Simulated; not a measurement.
# GaSbTeSe2: from a guess to a relaxed structure, part 2 of 2

Aim: relax a trial structure of GaSbTeSe2 and see where it ends.

DFT PBE, scalar-relativistic, plane waves, PAW.

### Step 4. Variant: lower_state_search standard, chi_scale 0.0

File input.yaml:

```yaml
crystal:
  lattice:
    - [-2.7701983103, 2.7701983103, 4.5309307431]
    - [2.7701983103, -2.7701983103, 4.5309307431]
    - [2.7701983103, 2.7701983103, -4.5309307431]
  atoms:
    - { symbol: Ga, position: [0.25, 0.75, 0.5] }
    - { symbol: Sb, position: [0.0, 0.0, 0.0] }
    - { symbol: Te, position: [0.75, 0.25, 0.5] }
    - { symbol: Se, position: [0.6796771002, 0.6796771002, 0.0] }
    - { symbol: Se, position: [0.3203228998, 0.3203228998, 0.0] }
basis:
  ecutwfc: 420
kpoints:
  mp_grid: { grid: [12, 12, 12] }
hamiltonian:
  xc: pbe
scf:
  occupations: { method: gaussian, width: 0.1 }
  lower_state_search: standard
  initial_density: { chi_scale: 0.0 }
output:
  forces: true
  eigenvalues: true
  stress: true
```

On the command line:

```
$ dft run input.yaml --threads 1 --pin off --max-ram 2560MiB --backend cpu --events-out ev --progress --plain --runs-dir out
```

What it wrote (excerpt; [...] marks lines left out):

```text
Warning: RAYON_NUM_THREADS=1 ignored (pool sized by the plan → 1); use --threads N
[...]
Pseudopotentials: kind: paw
Pseudopotential: Ga, paw, valence charge 13, recommended cutoff 420 eV (normal), Ga.paw
Pseudopotential: Sb, paw, valence charge 15, recommended cutoff 420 eV (normal), Sb.paw
Pseudopotential: Te, paw, valence charge 16, recommended cutoff 420 eV (normal), Te.paw
Pseudopotential: Se, paw, valence charge 16, recommended cutoff 420 eV (normal), Se.paw
Functional definition: PBE
[...]
Crystal: 5 atoms, lattice volume = 139.081 Å³
Basis set: ecut = 420 eV, 2703 PW (Γ), exchange–correlation on 90×90×90 points (8 copies of the dense FFT grid, shifted against one another)
Bands: 46, of which v1, the nominal top of the filled ones, is band 38 counted from 1 (37 counted from 0)
Symmetry: 8 space group operations
[...]
SCF iter   8: F=-28184.797629 eV  HF=-28184.797629 eV  |F-HF|=6.03e-9  |Δ(HF+E_count)|=   1.02e-7  Δρ=6.01e-6  dr2=6.58e-8  ethr=1.32e-10  ⟨swp⟩=9.7  Hψ=37836  notcnv=0
[...]
SCF converged after 8 iterations
Free energy (F): -28184.797629 eV
[...]
E sigma→0 (E₀):  -28184.789878 eV
Entropy (-TS):   -0.015502 eV (-3.100 meV/atom)
Fermi energy:    8.280166 eV
[...]
--- Forces (eV/Å), atoms counted from 1 ---
  atom   1  Ga    -0.00000000    -0.00000000     0.00000000
  atom   2  Sb     0.00000000     0.00000000     0.00000000
  atom   3  Te     0.00000000     0.00000000     0.00000000
  atom   4  Se     0.00000000     0.00000000    -0.00020813
  atom   5  Se    -0.00000000     0.00000000     0.00020813
[...]
--- Stress (GPa, compression-positive) ---
        0.000306       0.000000       0.000000
        0.000000       0.000306       0.000000
        0.000000      -0.000000       0.000201
  P = ⅓ Tr σ = 0.0003 GPa (0.003 kbar)
--- Band table (eV; the first three rows and the last of 163) ---
[...]
```

Run time: 50 s. Hardware: 1 thread of Intel Xeon 6975P-C (Granite Rapids), shared host; peak memory 0.96 GiB.

```
    run     ending  energy change  pressure (GPa)  gap (eV)  force (eV/Å)  cycles    time
 step 3  converged              0             0.0      0.00          0.00       -  17 min
variant  converged   0.0 meV/atom             0.0      0.00          0.00       8    50 s
```

The changed input (search for lower states and start) leaves the energy the same to the digits printed.

### Step 5. Outcome

What follows sums up all 2 parts. Changes of volume or cell count from the first structure of part 1.

```
                              quantity                                                                      value
symmetry at the end (tolerance 0.05 Å)                                                space group I-4m2 (No. 119)
                     conventional cell  a = 5.540 Å, b = 5.540 Å, c = 9.062 Å, α = 90.00°, β = 90.00°, γ = 90.00°
                                volume                                                              27.82 Å³/atom
              energy over the elements                                                              +0.17 eV/atom
                       gap on the mesh                                                               none (metal)
```

**Reading.** The space group I-4m2 (No. 119) is kept, and the volume per atom grows by 3.0 % from the first guess. The formation energy is positive, so the separate elements lie lower. No finished test with a distortion of lower symmetry is shown, so the end may be a saddle point. Spin-orbit coupling is left out for Sb, Te.
